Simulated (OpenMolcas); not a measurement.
# V³⁺ among point charges: CASSCF and CASPT2 levels and susceptibility

How does a field of 6 point charges split the states of V³⁺, and what χT follows?

The numbers are computed with OpenMolcas 26.06 (state-averaged CASSCF and CASPT2, spin-orbit coupling by RASSI with atomic mean-field integrals), except any that are marked as measured or tabulated.

**1. What is computed**

| Item | Value |
| --- | --- |
| Species | V³⁺ (vanadium, Z = 23, 20 electrons) |
| Basis | ANO-RCC-VDZP [5s4p2d1f], 34 functions |
| Scalar Hamiltonian | DKH2, point nucleus |
| Inactive shells | 1s 2s 2p 3s 3p |
| Active space | 2 electrons in 5 orbitals (3d) |
| Some configurations of this space | 3d² |
| Orbitals | optimised for each spin and parity, averaged over all roots |

The outer shells:

3d2
```
3d [↑ ][↑ ][  ][  ][  ]
```

The ion sits among 6 point charges of -1 e arranged as an octahedron (Oh), 1.68 Å from the ion.

The work runs as a chain of OpenMolcas steps in one folder; each step below is one input file. Labels, J, g values, rates, χT and fits are worked out afterwards by a script from the matrices that RASSI stores. The input lists half of the charges; inversion (Group=XYZ) makes the rest.

**2. Basis and integrals**

The input, a.inp:

```
&GATEWAY
Coord
1

V 0.0 0.0 0.0
Basis=ANO-RCC-VDZP
Group=XYZ
NoMove
AngMom=0.0 0.0 0.0
AMFI
XField
3 Angstrom 0
1.680000 0.000000 0.000000 -1.000000
0.000000 1.680000 0.000000 -1.000000
0.000000 0.000000 1.680000 -1.000000
&SEWARD
```

Command:

```sh
OMP_NUM_THREADS=1 MOLCAS_MEM=1689 MOLCAS_PROJECT=a pymolcas a.inp > a.log
```

The log of the run:

```text
Basis set label: V.ANO-RCC...5S4P2D1F.

      Electronic valence basis set:
      ------------------
      Associated Effective Charge  23.000000 au
      Associated Actual Charge     23.000000 au
      Nuclear Model: Point charge

      Shell  nPrim  nBasis  Cartesian Spherical Contaminant
         s      21       5        X
         p      15       4        X
         d      10       2                 X
         f       6       1                 X
                  Relativistic Douglas-Kroll-Hess integrals:
                    - DKH order of Hamiltonian: 2
                    - DKH order of Properties : 0
                  Atomic mean-field integrals
```

**3. Reference wave functions, triplets of even parity, 10 roots**

The input, a.inp:

```
&RASSCF
FileOrb=start.orb
Symmetry=1
Spin=3
nActEl=2 0 0
Inactive=3 6
Ras2=5 0
CIRoot=10 10 1
SDav=10
CIMx=300
Iter=120 100
PrWF=0.3
OrbListing=Nothing
MaxOrb=0
>>> COPY $Project.JobIph JOB001
```

Command:

```sh
OMP_NUM_THREADS=1 MOLCAS_MEM=1689 MOLCAS_PROJECT=a pymolcas a.inp > a.log
```

start.orb holds the contracted functions of the basis, ordered by shell, or the orbitals of the step before.

The log of the run:

```text
Wave function specifications:
      -----------------------------

      Number of closed shell electrons          18
      Number of electrons in active shells       2
      Max number of holes in RAS1 space          0
      Max nr of electrons in RAS3 space          0
      Number of inactive orbitals                9
      Number of active orbitals                  5
      Number of secondary orbitals              20
      Spin quantum number                      1.0
      State symmetry                             1
Orbital specifications:
      -----------------------

      Symmetry species                           1   2
                                                ag  au
      Frozen orbitals                            0   0
      Inactive orbitals                          3   6
      Active orbitals                            5   0
      RAS1 orbitals                              0   0
      RAS2 orbitals                              5   0
      RAS3 orbitals                              0   0
      Secondary orbitals                         7  13
      Deleted orbitals                           0   0
      Number of basis functions                 15  19
      Number of CSFs                            10
      Number of root(s) required                10
      Iter CI   SX   CI       RASSCF       Energy    max ROT     max BLB   max BLB  Level Ln srch  Step   QN
          iter iter root      energy       change     param      element    value   shift minimum  type update
 Nr of preliminary CI iterations:   1
        1   1    5    0  -951.88124494    0.00E+00  -1.99E-01*   6  12 2 -3.27E-01*  0.49   0.00    SX    NO
        2   1    5    0  -952.02619541   -1.45E-01* -3.07E-02    6  12 2  7.14E-02*  0.65   0.00    SX    NO
        3   1    5    0  -952.03053165   -4.34E-03* -1.26E-02    4  10 2  1.62E-02*  0.65   0.00    SX    NO
        4   1    5    0  -952.03102858   -4.97E-04*  4.17E-03    4  10 2  6.03E-03*  0.65   0.00    SX    NO
        5   1    4    0  -952.03109116   -6.26E-05* -2.30E-03    4  10 2  2.09E-03*  0.66   1.56    LS   YES
        6   1    4    0  -952.03110032   -9.16E-06*  1.74E-04    4   7 2 -2.95E-04*  0.66   1.01    QN   YES
        7   1    4    0  -952.03110046   -1.41E-07* -8.64E-05    6   9 2 -9.94E-05   0.66   1.50    LS   YES
        8   1    3    0  -952.03110048   -1.74E-08* -2.19E-05    1  10 2 -2.80E-05   0.66   1.00    QN   YES
        9   1    3    0  -952.03110048   -6.76E-10   2.22E-06    3   9 1  4.66E-06   0.66   1.06    QN   YES
      Convergence after  9 iterations
       10   1    3    0  -952.03110048   -1.67E-11   2.22E-06    3   9 1  8.09E-07   0.66   1.06    QN   YES
      Natural orbitals and occupation numbers for root  1
      sym 1:   0.015271   0.984729  -0.000000   0.984729   0.015271
      Natural orbitals and occupation numbers for root  2
      sym 1:   0.987520   0.987520   0.012480   0.012480  -0.000000
      Natural orbitals and occupation numbers for root  3
      sym 1:   0.985334   0.014666   0.000000   0.985334   0.014666
::    RASSCF root number  1 Total energy:   -952.07216584
::    RASSCF root number  2 Total energy:   -952.07216584
::    RASSCF root number  3 Total energy:   -952.07216584
::    RASSCF root number  4 Total energy:   -952.04752336
::    RASSCF root number  5 Total energy:   -952.04752336
::    RASSCF root number  6 Total energy:   -952.04752336
::    RASSCF root number  7 Total energy:   -952.01800484
::    RASSCF root number  8 Total energy:   -951.97797746
::    RASSCF root number  9 Total energy:   -951.97797746
::    RASSCF root number 10 Total energy:   -951.97797746
```

**4. CASSCF: singlets of even parity, 15 roots**

The input, a.inp:

```
&RASSCF
FileOrb=start.orb
Symmetry=1
Spin=1
nActEl=2 0 0
Inactive=3 6
Ras2=5 0
CIRoot=15 15 1
SDav=15
CIMx=300
Iter=120 100
PrWF=0.3
OrbListing=Nothing
MaxOrb=0
>>> COPY $Project.JobIph JOB002
```

The log of the run:

```text
Wave function specifications:
      -----------------------------

      Number of closed shell electrons          18
      Number of electrons in active shells       2
      Max number of holes in RAS1 space          0
      Max nr of electrons in RAS3 space          0
      Number of inactive orbitals                9
      Number of active orbitals                  5
      Number of secondary orbitals              20
      Spin quantum number                      0.0
      State symmetry                             1
Orbital specifications:
      -----------------------

      Symmetry species                           1   2
                                                ag  au
      Frozen orbitals                            0   0
      Inactive orbitals                          3   6
      Active orbitals                            5   0
      RAS1 orbitals                              0   0
      RAS2 orbitals                              5   0
      RAS3 orbitals                              0   0
      Secondary orbitals                         7  13
      Deleted orbitals                           0   0
      Number of basis functions                 15  19
      Number of CSFs                            15
      Number of root(s) required                15
      Iter CI   SX   CI       RASSCF       Energy    max ROT     max BLB   max BLB  Level Ln srch  Step   QN
          iter iter root      energy       change     param      element    value   shift minimum  type update
 Nr of preliminary CI iterations:   1
        1   1    3    0  -951.95935919    0.00E+00   1.41E-02    4  11 1 -6.84E-03*  0.65   0.00    SX    NO
        2   1    5    0  -951.96000769   -6.49E-04*  3.83E-03    4  12 2 -6.25E-03*  0.64   0.00    SX    NO
        3   1    4    0  -951.96008091   -7.32E-05* -1.51E-03    4  12 2 -2.15E-03*  0.64   0.00    SX    NO
        4   1    4    0  -951.96009142   -1.05E-05* -5.80E-04    4  12 2 -8.11E-04*  0.64   0.00    SX    NO
        5   1    4    0  -951.96009295   -1.53E-06*  3.58E-04    4  12 2 -3.03E-04*  0.64   1.62    LS   YES
        6   1    3    0  -951.96009321   -2.61E-07* -6.83E-06    4   9 2  2.04E-05   0.64   1.00    QN   YES
        7   1    3    0  -951.96009321   -5.45E-10   3.59E-06    4   9 2  6.16E-06   0.64   1.46    QN   YES
      Convergence after  7 iterations
        8   1    3    0  -951.96009321   -6.00E-11   3.59E-06    6   8 2 -1.43E-07   0.64   1.46    QN   YES
      Natural orbitals and occupation numbers for root  1
      sym 1:   1.051350   0.327651   0.045786   0.567723   0.007491
      Natural orbitals and occupation numbers for root  2
      sym 1:   0.940961   0.722069   0.000910   0.228653   0.107407
      Natural orbitals and occupation numbers for root  3
      sym 1:   0.205192   0.952086   0.095320   0.001050   0.746351
::    RASSCF root number  1 Total energy:   -952.00554041
::    RASSCF root number  2 Total energy:   -952.00554041
::    RASSCF root number  3 Total energy:   -952.00554041
::    RASSCF root number  4 Total energy:   -952.00202881
::    RASSCF root number  5 Total energy:   -952.00202881
::    RASSCF root number  6 Total energy:   -951.96339447
::    RASSCF root number  7 Total energy:   -951.96339447
::    RASSCF root number  8 Total energy:   -951.96339447
::    RASSCF root number  9 Total energy:   -951.95333034
::    RASSCF root number 10 Total energy:   -951.95199528
::    RASSCF root number 11 Total energy:   -951.95199528
::    RASSCF root number 12 Total energy:   -951.95199528
::    RASSCF root number 13 Total energy:   -951.93502803
::    RASSCF root number 14 Total energy:   -951.93502803
::    RASSCF root number 15 Total energy:   -951.81116365
```

**5. State interaction with spin-orbit coupling**

The input, a.inp:

```
&RASSI
NrOfJobIphs=2 10 15
1 2 3 4 5 6 7 8 9 10
1 2 3 4 5 6 7 8 9 10 11 12 13 14 15
IphNames
JOB001
JOB002
EJob
SpinOrbit
DIPRint=1.0
SOCoupling=1000.0
Subsets=2
Property=9
'ANGMOM' 1 'ANGMOM' 2 'ANGMOM' 3 'MLTPL  1' 1 'MLTPL  1' 2 'MLTPL  1' 3
'AMFI' 1 'AMFI' 2 'AMFI' 3
SOProperty=3
'ANGMOM' 1 'ANGMOM' 2 'ANGMOM' 3
```

The log of the run:

```text
SPIN-FREE ENERGIES:
  (Shifted by EMIN (a.u.) =       -952.0721658410)

 SF State       Relative EMIN(au)   Rel lowest level(eV)    D:o, cm**(-1)      L_eff

     1             0.0000000000        0.0000000000              0.0000         3.0
     2             0.0000000000        0.0000000000              0.0000         3.0
     3             0.0000000000        0.0000000000              0.0000         3.0
     4             0.0246424839        0.6705561461           5408.4001         3.0
     5             0.0246424839        0.6705561461           5408.4001         3.0
     6             0.0246424839        0.6705561461           5408.4001         3.0
     7             0.0541609998        1.4737958848          11886.9655         3.0
    11             0.0666254269        1.8129702247          14622.5910         2.4
    12             0.0666254269        1.8129702247          14622.5910         2.4
    13             0.0666254269        1.8129702247          14622.5910         2.4
    14             0.0701370322        1.9085258731          15393.2993         2.8
    15             0.0701370322        1.9085258731          15393.2993         2.8
    10             0.0941883857        2.5629965434          20671.9612         1.1
     8             0.0941883857        2.5629965434          20671.9612         1.1
     9             0.0941883857        2.5629965434          20671.9612         1.1
    16             0.1087713722        2.9598198214          23872.5568         3.7
    17             0.1087713722        2.9598198214          23872.5568         3.7
    18             0.1087713722        2.9598198214          23872.5568         3.7
    19             0.1188354999        3.2336786866          26081.3775         3.9
    20             0.1201705614        3.2700075626          26374.3897         4.0
    21             0.1201705614        3.2700075626          26374.3897         4.0
    22             0.1201705614        3.2700075626          26374.3897         4.0
    23             0.1371378060        3.7317098084          30098.2694         3.5
    24             0.1371378060        3.7317098084          30098.2694         3.5
    25             0.2610021960        7.1022315655          57283.3607         0.7
     Dipole printing threshold changed to   1.00000000E+00
Eigenvalues of complex Hamiltonian:
   -----------------------------------
  (Shifted by EMIN (a.u.) =       -952.0721658410)

 SO State       Relative EMIN(au)   Rel lowest level(eV)    D:o, cm**(-1)     J-value

     1            -0.0008217744        0.0000000000              0.0000         2.2
     2            -0.0008217744        0.0000000000              0.0000         2.1
     3            -0.0007489318        0.0019821492             15.9871         2.1
     4            -0.0007489318        0.0019821492             15.9871         2.2
     5            -0.0007489318        0.0019821492             15.9871         2.2
     6             0.0006591828        0.0402988987            325.0325         2.8
     7             0.0006591828        0.0402988987            325.0325         2.7
     8             0.0006591828        0.0402988987            325.0325         3.0
     9             0.0013910718        0.0602146118            485.6636         3.2
    10             0.0241700461        0.6800620792           5485.0706         2.4
    11             0.0243423291        0.6847501403           5522.8823         2.4
    12             0.0243423291        0.6847501403           5522.8823         2.4
    13             0.0243423291        0.6847501403           5522.8823         2.5
    14             0.0249109173        0.7002222131           5647.6730         2.8
    15             0.0249109173        0.7002222131           5647.6730         2.8
    16             0.0249109173        0.7002222131           5647.6730         2.5
    17             0.0249677117        0.7017676672           5660.1380         3.0
    18             0.0249677117        0.7017676672           5660.1380         2.6
    19             0.0542005134        1.4972327268          12075.9963         2.6
    20             0.0542005134        1.4972327268          12075.9963         2.8
    21             0.0542005134        1.4972327268          12075.9963         2.6
    22             0.0666296811        1.8354476088          14803.8833         1.8
    23             0.0666296811        1.8354476088          14803.8833         2.0
    24             0.0666296811        1.8354476088          14803.8833         1.8
    25             0.0700857245        1.9294913399          15562.3972         2.2
    26             0.0700857245        1.9294913399          15562.3972         2.2
    27             0.0932229735        2.5590879592          20640.4364         0.2
    28             0.0937246582        2.5727394946          20750.5434         0.7
    29             0.0937246582        2.5727394946          20750.5434         0.7
    30             0.0937246582        2.5727394946          20750.5434         1.0
    31             0.0946876187        2.5989429860          20961.8888         1.8
    32             0.0946876187        2.5989429860          20961.8888         1.1
    33             0.0946876187        2.5989429860          20961.8888         1.8
    34             0.0947093362        2.5995339483          20966.6553         2.0
    35             0.0947093362        2.5995339483          20966.6553         1.0
    36             0.1088050200        2.9830970454          24060.3003         3.2
    37             0.1088050200        2.9830970454          24060.3003         2.8
    38             0.1088050200        2.9830970454          24060.3003         2.9
    39             0.1188507256        3.2564546217          26265.0778         3.1
    40             0.1201791105        3.2926018154          26556.6246         1.6
    41             0.1201791105        3.2926018154          26556.6246         3.7
Weights of the five most important spin-orbit-free states for each spin-orbit state.

 SO State  Total energy (au)           Spin-free states, spin, and weights
 -------------------------------------------------------------------------------------------------------
    1        -0.000822       1 1.0  0.4422    2 1.0  0.2869    3 1.0  0.2667    5 1.0  0.0023    6 1.0  0.0010
    2        -0.000822       3 1.0  0.3972    2 1.0  0.3769    1 1.0  0.2217    4 1.0  0.0020    6 1.0  0.0017
    3        -0.000749       3 1.0  0.4646    1 1.0  0.3011    2 1.0  0.2327    5 1.0  0.0007    4 1.0  0.0006
    4        -0.000749       3 1.0  0.3826    1 1.0  0.3252    2 1.0  0.2906    4 1.0  0.0007    6 1.0  0.0006
    5        -0.000749       2 1.0  0.4751    1 1.0  0.3721    3 1.0  0.1512    5 1.0  0.0007    6 1.0  0.0007
    6         0.000659       3 1.0  0.4983    2 1.0  0.4270    1 1.0  0.0732    4 1.0  0.0006    5 1.0  0.0005
    7         0.000659       3 1.0  0.4988    1 1.0  0.4273    2 1.0  0.0723    4 1.0  0.0006    5 1.0  0.0006
    8         0.000659       2 1.0  0.4992    1 1.0  0.4979    3 1.0  0.0014    6 1.0  0.0008    5 1.0  0.0004
    9         0.001391       3 1.0  0.3333    1 1.0  0.3333    2 1.0  0.3333   19 0.0  0.0001    9 1.0  0.0000
   10         0.024170       5 1.0  0.3333    4 1.0  0.3333    6 1.0  0.3333    7 1.0  0.0000    2 1.0  0.0000
   11         0.024342       6 1.0  0.4855    4 1.0  0.2605    5 1.0  0.2495    7 1.0  0.0022    2 1.0  0.0005
   12         0.024342       6 1.0  0.4894    5 1.0  0.2646    4 1.0  0.2415    7 1.0  0.0022    2 1.0  0.0006
```

These steps: 4.2 s of run time, 1 thread of Arm Neoverse V2, shared host.

Spin-free states, with their symmetry labels:

| state | degeneracy | E (cm-1) | free-ion L (%) |
| --- | --- | --- | --- |
| 3T1 | 3 | 0 | F (98) |
| 3T2 | 3 | 5408 | F (100) |
| 3A2 | 1 | 11887 | F (100) |
| 1T2 | 3 | 14623 | D (84) |
| 1E | 2 | 15393 | D (69) |
| 3T1 | 3 | 20672 | P (98) |
| 1T2 | 3 | 23873 | G (84) |
| 1A1 | 1 | 26081 | G (94) |
| 1T1 | 3 | 26374 | G (100) |
| 1E | 2 | 30098 | G (69) |
| 1A1 | 1 | 57283 | S (94) |

With spin-orbit coupling:

```tsv
E (cm-1)	Degeneracy	Label	2S+1
0.0	2	E	3
16.0	3	T2	3
325.0	3	T1	3
485.7	1	A1	3
5485	1	A2	3
5523	3	T2	3
5648	3	T1	3
5660	2	E	3
12076	3	T2	3
14804	3	T2	1
15562	2	E	1
20640	1	A1	3
20751	3	T1	3
20962	3	T2	3
20967	2	E	3
24060	3	T2	1
26265	1	A1	1
26557	3	T1	1
30285	2	E	1
57471	1	A1	1
```

Powder χT (cm³ K/mol): 0.01 at 2 K, 0.03 at 5 K, 0.05 at 10 K, 0.10 at 20 K, 0.20 at 50 K, 0.37 at 100 K, 0.53 at 150 K, 0.66 at 200 K, 0.78 at 250 K, 0.88 at 300 K.

A ligand-field fit to the states below 45000 cm-1 gives 10Dq = 6659 cm-1, B = 1077 cm-1 and C = 3982 cm-1 (C/B = 3.70), with a deviation of 136 cm-1.

[end of part 1 of 2]
